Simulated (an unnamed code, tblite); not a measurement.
# The cluster Li₃N₂−: competing shapes

Aim: relax the candidate shapes of the cluster Li₃N₂− that a cheap search turned up, and see how the levels of theory order them.

Method: relaxed with B3LYP-D4/def2-TZVPD, singlet; program: unnamed code, Gaussian basis.

1 further run of the same task is left out (set aside as unsound or not needed). Runs told in other sessions of the task aren't counted.

## Step 1: The starting structure

5 atoms, charge -1, spin multiplicity 1.

Atoms are counted from 1 here; the program's logs count them from 0.

Bond lengths: Li1–Li2 2.780 Å, Li1–Li3 2.356 Å, Li1–N5 2.196 Å, Li2–Li3 2.354 Å, Li2–N4 2.192 Å, N4–N5 1.200 Å. Angles: Li2–Li1–Li3 53.8°, Li2–Li1–N5 68.9°, Li3–Li1–N5 72.8°, Li1–Li2–Li3 53.9°, Li1–Li2–N4 68.9°, Li3–Li2–N4 72.9°, Li1–Li3–Li2 72.3°, Li2–N4–N5 111.3°, Li1–N5–N4 110.9°.

The ion is computed in the gas phase, without counter-ions or solvent.

A search from random starts with GFN2-xTB found 9 distinct shapes; 2 go on here. The structure above is candidate A, which lies 0.00 eV above the lowest at that level; B lies 0.79 eV above the lowest at that level.

## Step 2: Relaxing candidate A

in.yaml reads:

```yaml
crystal:
  periodic: [false, false, false]
  atoms:
    - {symbol: Li, position_ang: [0.649290, -0.332670, 1.511580]}
    - {symbol: Li, position_ang: [-1.650540, -0.294510, -0.049830]}
    - {symbol: Li, position_ang: [-0.286170, 1.555770, 0.457240]}
    - {symbol: N, position_ang: [0.145830, -0.458920, -1.294490]}
    - {symbol: N, position_ang: [1.141580, -0.469680, -0.624500]}
basis:
  gaussian: {orbitals: def2-TZVPD}
total_charge: -1
hamiltonian: {xc: {name: B3LYP}, dispersion: d4}
scf: {lower_state_search: "off"}
output: {orbitals: {seedname: orbitals}}
relax: {f_tol: 0.02, max_steps: 100}
```

Command:

```sh
dft run in.yaml --threads 4 --pin off --events-out ev --progress --plain --max-ram 3916MiB
```

The program printed, shortened:

```text
Functional definition: B3LYP
  name "B3LYP"
  cite "Stephens, Devlin, Chabalowski & Frisch, J. Phys. Chem. 98, 11623 (1994) doi:10.1021/j100096a001"
  cite "Becke, Phys. Rev. A 38, 3098 (1988) doi:10.1103/PhysRevA.38.3098"
  cite "Lee, Yang & Parr, Phys. Rev. B 37, 785 (1988) doi:10.1103/PhysRevB.37.785"
  cite "Vosko, Wilk & Nusair, Can. J. Phys. 58, 1200 (1980) doi:10.1139/p80-159"
[...]
853 factors; their error is unknown
[...]
mean field -3594.30464084 eV, -132.0882592437 hartree, gradient 6.3e-6 eV, S^2 0.000000; 0 other end points of the search recorded, 0 dependent functions left out
[...]
reference -3594.30485251 eV, -132.0882670224 hartree; 12, 12 occupied and 113, 113 virtual orbitals, 853 factors
relax step   1: F+E_penalty+E_count = -3594.45908912 eV  Δ(F+E_penalty+E_count) = +0.000e0 eV  max|allowed force component| = 2.295e0 eV/Å  Δτ_max = 0.0000 Å  (24 SCF iters, accepted)
[...]
relax step   4: F+E_penalty+E_count = -3594.95165721 eV  Δ(F+E_penalty+E_count) = -7.740e-2 eV  max|allowed force component| = 5.368e-1 eV/Å  Δτ_max = 0.1737 Å  (32 SCF iters, accepted)
[...]
relax step   7: F+E_penalty+E_count = -3595.36777180 eV  Δ(F+E_penalty+E_count) = -2.052e-1 eV  max|allowed force component| = 7.829e-1 eV/Å  Δτ_max = 0.1678 Å  (40 SCF iters, accepted)
[...]
relax step  10: F+E_penalty+E_count = -3595.60897329 eV  Δ(F+E_penalty+E_count) = -6.428e-2 eV  max|allowed force component| = 3.581e-1 eV/Å  Δτ_max = 0.1972 Å  (32 SCF iters, accepted)
[...]
relax step  13: F+E_penalty+E_count = -3595.61757687 eV  Δ(F+E_penalty+E_count) = -2.432e-4 eV  max|allowed force component| = 3.936e-2 eV/Å  Δτ_max = 0.0300 Å  (31 SCF iters, accepted)
[...]
relax step  14: F+E_penalty+E_count = -3595.61768578 eV  Δ(F+E_penalty+E_count) = -1.089e-4 eV  max|allowed force component| = 1.388e-2 eV/Å  Δτ_max = 0.0077 Å  (32 SCF iters, accepted)
Total energy: -3595.61788358 eV, -132.1365200243 hartree
Atom 0 at     1.987606    -0.179674     1.284870 Å, force    -0.002813    -0.002385    -0.002137 eV/Å
Atom 1 at    -1.931729    -0.118709    -1.374058 Å, force     0.002943    -0.002519     0.001551 eV/Å
Atom 2 at    -0.230750     1.268429     0.369182 Å, force    -0.000463     0.002368     0.000413 eV/Å
Atom 3 at    -0.407955    -0.477341    -0.476190 Å, force     0.013876     0.001453     0.009947 eV/Å
Atom 4 at     0.582816    -0.492715     0.196196 Å, force    -0.013543     0.001084    -0.009775 eV/Å
Dipole moment:     0.177882    -0.987159    -0.284845 e Å
Checks for a lower state left out: stability, starts, cluster_reference, orbital_swaps, neighbouring_geometries, increment
```

Run time: 12 s. Hardware: 4 threads of Arm Neoverse V2, shared host.

Relaxation path: (the energy doesn't fall at every step)

```csv
step,energy from step 1 (eV),largest force component (eV/Å)
1,0.0000,2.2952
2,-0.3040,1.0240
3,-0.4152,0.4774
4,-0.4926,0.5368
5,-0.5568,1.2053
6,-0.7034,0.8811
7,-0.9087,0.7829
8,-0.9851,1.2649
9,-1.0856,1.1101
10,-1.1499,0.3581
11,-1.1582,0.0122
12,-1.0699,1.1321
13,-1.1585,0.0394
14,-1.1586,0.0139
```

The force was under the threshold of 0.02 eV/Å already at step 11, but the program went on to step 14.

Distances of close pairs at the start and the end, largest changes first:

```csv
bond,before (Å),after (Å),change (Å)
Li3–N4,2.704,1.948,-0.757
Li3–N5,2.704,1.948,-0.756
Li2–Li3,2.354,2.803,+0.449
Li1–Li3,2.356,2.803,+0.446
Li1–N5,2.196,1.805,-0.392
Li2–N4,2.192,1.805,-0.387
N4–N5,1.200,1.197,-0.003
```

Contacts that opened: Li1–Li2 2.78 to 4.74 Å, Li1–Li3 2.36 to 2.80 Å, Li2–Li3 2.35 to 2.80 Å.

## Step 3: Relaxing candidate B

in.yaml reads:

```yaml
crystal:
  periodic: [false, false, false]
  atoms:
    - {symbol: Li, position_ang: [-0.335570, 1.991400, -0.773210]}
    - {symbol: Li, position_ang: [1.193090, -1.185170, 0.893520]}
    - {symbol: Li, position_ang: [-0.692730, -1.754030, 0.251440]}
    - {symbol: N, position_ang: [0.212330, 0.304480, -0.749610]}
    - {symbol: N, position_ang: [-0.377100, 0.643320, 0.377850]}
basis:
  gaussian: {orbitals: def2-TZVPD}
total_charge: -1
hamiltonian: {xc: {name: B3LYP}, dispersion: d4}
scf: {lower_state_search: "off"}
output: {orbitals: {seedname: orbitals}}
relax: {f_tol: 0.02, max_steps: 100}
```

Launched as before.

The program printed:

```text
Functional definition: B3LYP
  name "B3LYP"
  cite "Stephens, Devlin, Chabalowski & Frisch, J. Phys. Chem. 98, 11623 (1994) doi:10.1021/j100096a001"
  cite "Becke, Phys. Rev. A 38, 3098 (1988) doi:10.1103/PhysRevA.38.3098"
  cite "Lee, Yang & Parr, Phys. Rev. B 37, 785 (1988) doi:10.1103/PhysRevB.37.785"
  cite "Vosko, Wilk & Nusair, Can. J. Phys. 58, 1200 (1980) doi:10.1139/p80-159"
  parameter a0 = 0.2
  parameter ax = 0.72
  parameter ac = 0.81
  exchange = (1 - a0 - ax)*slater_x + ax*b88_x + a0*exact_x
  correlation = (1 - ac)*vwn_rpa_c + ac*lyp_c
these checks for a lower state are left out or cut short: stability, starts, cluster_reference, orbital_swaps, neighbouring_geometries, increment
853 factors; their error is unknown
mean field evaluation 1: about -3593.0926 eV, gradient 1.1e1 eV
mean field evaluation 2: about -3584.4037 eV, gradient 2.5e1 eV
mean field evaluation 4: about -3593.9125 eV, gradient 3.0e0 eV
mean field evaluation 8: about -3594.0302 eV, gradient 3.8e-1 eV
mean field evaluation 16: about -3594.0358 eV, gradient 1.1e-3 eV
mean field -3594.03579746 eV, -132.0783794316 hartree, gradient 8.4e-6 eV, S^2 0.000000; 0 other end points of the search recorded, 0 dependent functions left out
the calculation of the forces begins
reference -3594.03599613 eV, -132.0783867325 hartree; 12, 12 occupied and 113, 113 virtual orbitals, 853 factors
relax step   1: F+E_penalty+E_count = -3594.18811057 eV  Δ(F+E_penalty+E_count) = +0.000e0 eV  max|allowed force component| = 3.101e0 eV/Å  Δτ_max = 0.0000 Å  (23 SCF iters, accepted)
these checks for a lower state are left out or cut short: stability, starts, cluster_reference, orbital_swaps, neighbouring_geometries, increment
853 factors; their error is unknown
mean field evaluation 32: about -3594.7031 eV, gradient 3.0e-6 eV
mean field -3594.70313211 eV, -132.1029035278 hartree, gradient 1.6e-6 eV, S^2 0.000000; 0 other end points of the search recorded, 0 dependent functions left out
the calculation of the forces begins
reference -3594.70332734 eV, -132.1029107022 hartree; 12, 12 occupied and 113, 113 virtual orbitals, 853 factors
relax step   2: F+E_penalty+E_count = -3594.85853214 eV  Δ(F+E_penalty+E_count) = -6.704e-1 eV  max|allowed force component| = 1.337e0 eV/Å  Δτ_max = 0.1960 Å  (27 SCF iters, accepted)
these checks for a lower state are left out or cut short: stability, starts, cluster_reference, orbital_swaps, neighbouring_geometries, increment
853 factors; their error is unknown
mean field -3594.86237812 eV, -132.1087557107 hartree, gradient 2.2e-6 eV, S^2 0.000000; 0 other end points of the search recorded, 0 dependent functions left out
the calculation of the forces begins
reference -3594.86256609 eV, -132.1087626184 hartree; 12, 12 occupied and 113, 113 virtual orbitals, 853 factors
relax step   3: F+E_penalty+E_count = -3595.01507417 eV  Δ(F+E_penalty+E_count) = -1.565e-1 eV  max|allowed force component| = 6.739e-1 eV/Å  Δτ_max = 0.1951 Å  (32 SCF iters, accepted)
these checks for a lower state are left out or cut short: stability, starts, cluster_reference, orbital_swaps, neighbouring_geometries, increment
853 factors; their error is unknown
mean field -3594.90523624 eV, -132.1103307176 hartree, gradient 2.3e-6 eV, S^2 0.000000; 0 other end points of the search recorded, 0 dependent functions left out
the calculation of the forces begins
reference -3594.90542756 eV, -132.1103377485 hartree; 12, 12 occupied and 113, 113 virtual orbitals, 853 factors
relax step   4: F+E_penalty+E_count = -3595.06196140 eV  Δ(F+E_penalty+E_count) = -4.689e-2 eV  max|allowed force component| = 1.391e-1 eV/Å  Δτ_max = 0.1573 Å  (36 SCF iters, accepted)
these checks for a lower state are left out or cut short: stability, starts, cluster_reference, orbital_swaps, neighbouring_geometries, increment
853 factors; their error is unknown
mean field -3594.90528841 eV, -132.1103326348 hartree, gradient 1.9e-6 eV, S^2 0.000000; 0 other end points of the search recorded, 0 dependent functions left out
the calculation of the forces begins
reference -3594.90547973 eV, -132.1103396655 hartree; 12, 12 occupied and 113, 113 virtual orbitals, 853 factors
relax step   5: F+E_penalty+E_count = -3595.06199298 eV  Δ(F+E_penalty+E_count) = -3.158e-5 eV  max|allowed force component| = 1.584e-1 eV/Å  Δτ_max = 0.0062 Å  (29 SCF iters, accepted)
these checks for a lower state are left out or cut short: stability, starts, cluster_reference, orbital_swaps, neighbouring_geometries, increment
853 factors; their error is unknown
mean field evaluation 64: about -3594.9071 eV, gradient 2.7e-1 eV
mean field -3594.90718023 eV, -132.1104021578 hartree, gradient 3.1e-6 eV, S^2 0.000000; 0 other end points of the search recorded, 0 dependent functions left out
the calculation of the forces begins
reference -3594.90737020 eV, -132.1104091391 hartree; 12, 12 occupied and 113, 113 virtual orbitals, 853 factors
relax step   6: F+E_penalty+E_count = -3595.06469595 eV  Δ(F+E_penalty+E_count) = -2.703e-3 eV  max|allowed force component| = 1.627e-1 eV/Å  Δτ_max = 0.1212 Å  (29 SCF iters, accepted)
these checks for a lower state are left out or cut short: stability, starts, cluster_reference, orbital_swaps, neighbouring_geometries, increment
853 factors; their error is unknown
mean field -3594.91293385 eV, -132.1106135996 hartree, gradient 2.8e-6 eV, S^2 0.000000; 0 other end points of the search recorded, 0 dependent functions left out
the calculation of the forces begins
reference -3594.91312490 eV, -132.1106206205 hartree; 12, 12 occupied and 113, 113 virtual orbitals, 853 factors
relax step   7: F+E_penalty+E_count = -3595.07031581 eV  Δ(F+E_penalty+E_count) = -5.620e-3 eV  max|allowed force component| = 5.216e-2 eV/Å  Δτ_max = 0.0488 Å  (31 SCF iters, accepted)
these checks for a lower state are left out or cut short: stability, starts, cluster_reference, orbital_swaps, neighbouring_geometries, increment
853 factors; their error is unknown
mean field -3594.91521598 eV, -132.1106974664 hartree, gradient 1.6e-6 eV, S^2 0.000000; 0 other end points of the search recorded, 0 dependent functions left out
the calculation of the forces begins
reference -3594.91540827 eV, -132.1107045326 hartree; 12, 12 occupied and 113, 113 virtual orbitals, 853 factors
relax step   8: F+E_penalty+E_count = -3595.07243403 eV  Δ(F+E_penalty+E_count) = -2.118e-3 eV  max|allowed force component| = 8.530e-2 eV/Å  Δτ_max = 0.0722 Å  (32 SCF iters, accepted)
these checks for a lower state are left out or cut short: stability, starts, cluster_reference, orbital_swaps, neighbouring_geometries, increment
853 factors; their error is unknown
mean field -3594.91535446 eV, -132.1107025553 hartree, gradient 2.5e-6 eV, S^2 0.000000; 0 other end points of the search recorded, 0 dependent functions left out
the calculation of the forces begins
reference -3594.91554750 eV, -132.1107096494 hartree; 12, 12 occupied and 113, 113 virtual orbitals, 853 factors
relax step   9: F+E_penalty+E_count = -3595.07243148 eV  Δ(F+E_penalty+E_count) = +2.553e-6 eV  max|allowed force component| = 2.724e-1 eV/Å  Δτ_max = 0.0673 Å  (32 SCF iters, rejected (line search))
these checks for a lower state are left out or cut short: stability, starts, cluster_reference, orbital_swaps, neighbouring_geometries, increment
853 factors; their error is unknown
mean field evaluation 96: about -3594.8979 eV, gradient 2.7e0 eV
mean field -3594.91985447 eV, -132.1108679276 hartree, gradient 3.6e-6 eV, S^2 0.000000; 0 other end points of the search recorded, 0 dependent functions left out
the calculation of the forces begins
reference -3594.92004664 eV, -132.1108749895 hartree; 12, 12 occupied and 113, 113 virtual orbitals, 853 factors
relax step  10: F+E_penalty+E_count = -3595.07712434 eV  Δ(F+E_penalty+E_count) = -4.690e-3 eV  max|allowed force component| = 1.056e-1 eV/Å  Δτ_max = 0.0336 Å  (29 SCF iters, accepted)
these checks for a lower state are left out or cut short: stability, starts, cluster_reference, orbital_swaps, neighbouring_geometries, increment
853 factors; their error is unknown
mean field -3594.94141160 eV, -132.1116601374 hartree, gradient 2.0e-6 eV, S^2 0.000000; 0 other end points of the search recorded, 0 dependent functions left out
the calculation of the forces begins
reference -3594.94160434 eV, -132.1116672204 hartree; 12, 12 occupied and 113, 113 virtual orbitals, 853 factors
relax step  11: F+E_penalty+E_count = -3595.09845164 eV  Δ(F+E_penalty+E_count) = -2.133e-2 eV  max|allowed force component| = 2.857e-1 eV/Å  Δτ_max = 0.0952 Å  (33 SCF iters, accepted)
these checks for a lower state are left out or cut short: stability, starts, cluster_reference, orbital_swaps, neighbouring_geometries, increment
853 factors; their error is unknown
mean field -3595.00993399 eV, -132.1141782889 hartree, gradient 2.8e-6 eV, S^2 0.000000; 0 other end points of the search recorded, 0 dependent functions left out
the calculation of the forces begins
reference -3595.01012829 eV, -132.1141854292 hartree; 12, 12 occupied and 113, 113 virtual orbitals, 853 factors
relax step  12: F+E_penalty+E_count = -3595.16665723 eV  Δ(F+E_penalty+E_count) = -6.821e-2 eV  max|allowed force component| = 9.857e-1 eV/Å  Δτ_max = 0.1467 Å  (32 SCF iters, accepted)
these checks for a lower state are left out or cut short: stability, starts, cluster_reference, orbital_swaps, neighbouring_geometries, increment
853 factors; their error is unknown
mean field -3595.13668533 eV, -132.1188363148 hartree, gradient 1.9e-6 eV, S^2 0.000000; 0 other end points of the search recorded, 0 dependent functions left out
the calculation of the forces begins
reference -3595.13688396 eV, -132.1188436142 hartree; 12, 12 occupied and 113, 113 virtual orbitals, 853 factors
relax step  13: F+E_penalty+E_count = -3595.29312536 eV  Δ(F+E_penalty+E_count) = -1.265e-1 eV  max|allowed force component| = 1.805e0 eV/Å  Δτ_max = 0.1953 Å  (32 SCF iters, accepted)
these checks for a lower state are left out or cut short: stability, starts, cluster_reference, orbital_swaps, neighbouring_geometries, increment
853 factors; their error is unknown
mean field evaluation 128: about -3594.0205 eV, gradient 2.4e1 eV
mean field -3595.33267545 eV, -132.1260388188 hartree, gradient 2.2e-6 eV, S^2 0.000000; 0 other end points of the search recorded, 0 dependent functions left out
the calculation of the forces begins
reference -3595.33288090 eV, -132.1260463689 hartree; 12, 12 occupied and 113, 113 virtual orbitals, 853 factors
relax step  14: F+E_penalty+E_count = -3595.49004432 eV  Δ(F+E_penalty+E_count) = -1.969e-1 eV  max|allowed force component| = 2.589e0 eV/Å  Δτ_max = 0.1991 Å  (31 SCF iters, accepted)
these checks for a lower state are left out or cut short: stability, starts, cluster_reference, orbital_swaps, neighbouring_geometries, increment
853 factors; their error is unknown
mean field -3595.46838044 eV, -132.1310258850 hartree, gradient 1.6e-6 eV, S^2 0.000000; 0 other end points of the search recorded, 0 dependent functions left out
the calculation of the forces begins
reference -3595.46858587 eV, -132.1310334347 hartree; 12, 12 occupied and 113, 113 virtual orbitals, 853 factors
relax step  15: F+E_penalty+E_count = -3595.62550230 eV  Δ(F+E_penalty+E_count) = -1.355e-1 eV  max|allowed force component| = 2.142e0 eV/Å  Δτ_max = 0.2000 Å  (34 SCF iters, accepted)
these checks for a lower state are left out or cut short: stability, starts, cluster_reference, orbital_swaps, neighbouring_geometries, increment
853 factors; their error is unknown
mean field -3595.66150028 eV, -132.1381229085 hartree, gradient 1.8e-6 eV, S^2 0.000000; 0 other end points of the search recorded, 0 dependent functions left out
the calculation of the forces begins
reference -3595.66170190 eV, -132.1381303177 hartree; 12, 12 occupied and 113, 113 virtual orbitals, 853 factors
relax step  16: F+E_penalty+E_count = -3595.81824421 eV  Δ(F+E_penalty+E_count) = -1.927e-1 eV  max|allowed force component| = 8.761e-1 eV/Å  Δτ_max = 0.2000 Å  (31 SCF iters, accepted)
these checks for a lower state are left out or cut short: stability, starts, cluster_reference, orbital_swaps, neighbouring_geometries, increment
853 factors; their error is unknown
mean field evaluation 160: about -3595.7525 eV, gradient 1.2e-6 eV
mean field -3595.75253696 eV, -132.1414684448 hartree, gradient 1.2e-6 eV, S^2 0.000000; 0 other end points of the search recorded, 0 dependent functions left out
the calculation of the forces begins
reference -3595.75273760 eV, -132.1414758181 hartree; 12, 12 occupied and 113, 113 virtual orbitals, 853 factors
relax step  17: F+E_penalty+E_count = -3595.90909421 eV  Δ(F+E_penalty+E_count) = -9.085e-2 eV  max|allowed force component| = 5.955e-1 eV/Å  Δτ_max = 0.2000 Å  (34 SCF iters, accepted)
these checks for a lower state are left out or cut short: stability, starts, cluster_reference, orbital_swaps, neighbouring_geometries, increment
853 factors; their error is unknown
mean field -3595.77145887 eV, -132.1421638121 hartree, gradient 4.3e-6 eV, S^2 0.000000; 0 other end points of the search recorded, 0 dependent functions left out
the calculation of the forces begins
reference -3595.77166237 eV, -132.1421712904 hartree; 12, 12 occupied and 113, 113 virtual orbitals, 853 factors
relax step  18: F+E_penalty+E_count = -3595.92805651 eV  Δ(F+E_penalty+E_count) = -1.896e-2 eV  max|allowed force component| = 5.101e-2 eV/Å  Δτ_max = 0.1451 Å  (31 SCF iters, accepted)
these checks for a lower state are left out or cut short: stability, starts, cluster_reference, orbital_swaps, neighbouring_geometries, increment
853 factors; their error is unknown
mean field -3595.77316561 eV, -132.1422265337 hartree, gradient 3.0e-6 eV, S^2 0.000000; 0 other end points of the search recorded, 0 dependent functions left out
the calculation of the forces begins
reference -3595.77336908 eV, -132.1422340110 hartree; 12, 12 occupied and 113, 113 virtual orbitals, 853 factors
relax step  19: F+E_penalty+E_count = -3595.92968517 eV  Δ(F+E_penalty+E_count) = -1.629e-3 eV  max|allowed force component| = 1.201e-2 eV/Å  Δτ_max = 0.0316 Å  (25 SCF iters, accepted)
Total energy: -3595.92988864 eV, -132.1479859987 hartree
Atom 0 at     0.148436     1.782307    -0.426585 Å, force     0.002242     0.004937     0.000015 eV/Å
Atom 1 at     1.780164    -0.532720     0.471181 Å, force     0.004179    -0.001589     0.000702 eV/Å
Atom 2 at    -1.007463    -1.525445     0.198057 Å, force    -0.001765    -0.004984     0.001787 eV/Å
Atom 3 at     0.112179    -0.033721     0.029870 Å, force    -0.012007     0.005156    -0.003264 eV/Å
Atom 4 at    -1.033295     0.309580    -0.272533 Å, force     0.007350    -0.003521     0.000760 eV/Å
Dipole moment:    -1.224589     0.366549    -0.323624 e Å
Checks for a lower state left out: stability, starts, cluster_reference, orbital_swaps, neighbouring_geometries, increment
```

Run time: 16 s. Hardware: 4 threads of Arm Neoverse V2, shared host.

Step by step:

```csv
step,energy from step 1 (eV),largest force component (eV/Å)
1,0.0000,3.1008
2,-0.6704,1.3367
3,-0.8270,0.6739
4,-0.8738,0.1391
5,-0.8739,0.1584
6,-0.8766,0.1627
7,-0.8822,0.0522
8,-0.8843,0.0853
9,-0.8843,0.2724
10,-0.8890,0.1056
11,-0.9103,0.2857
12,-0.9785,0.9857
13,-1.1050,1.8045
14,-1.3019,2.5888
15,-1.4374,2.1422
16,-1.6301,0.8761
17,-1.7210,0.5955
18,-1.7399,0.0510
19,-1.7416,0.0120
```

Distances of close pairs at the start and the end, largest changes first:

```csv
bond,before (Å),after (Å),change (Å)
Li2–Li3,2.072,2.972,+0.900
Li2–N4,2.425,1.796,-0.629
Li3–N4,2.461,1.873,-0.589
Li3–N5,2.421,1.895,-0.527
Li1–N5,1.773,1.895,+0.121
Li1–N4,1.774,1.873,+0.099
N4–N5,1.317,1.233,-0.083
```

Contacts that opened: Li2–Li3 2.07 to 2.97 Å.

## Step 4: The relaxed candidates

```
candidate  point group      bonds (count, mean Å)  energy above the lowest (eV)
        A          C2v  Li–N 4, 1.88; N–N 1, 1.20                         0.312
        B          C2v  Li–N 5, 1.87; N–N 1, 1.23                         0.000
```

## Step 5: Candidate A, GFN2-xTB

Tight binding, by tblite at 300 K electronic temperature and without a spin-polarisation term:

```python
tblite.interface.Calculator('GFN2-xTB', numbers, positions, charge=-1, uhf=0).singlepoint()
```

Energy -180.6441 eV, HOMO -0.68 eV, LUMO -0.59 eV.

(Part 1 of 2 ends here.)
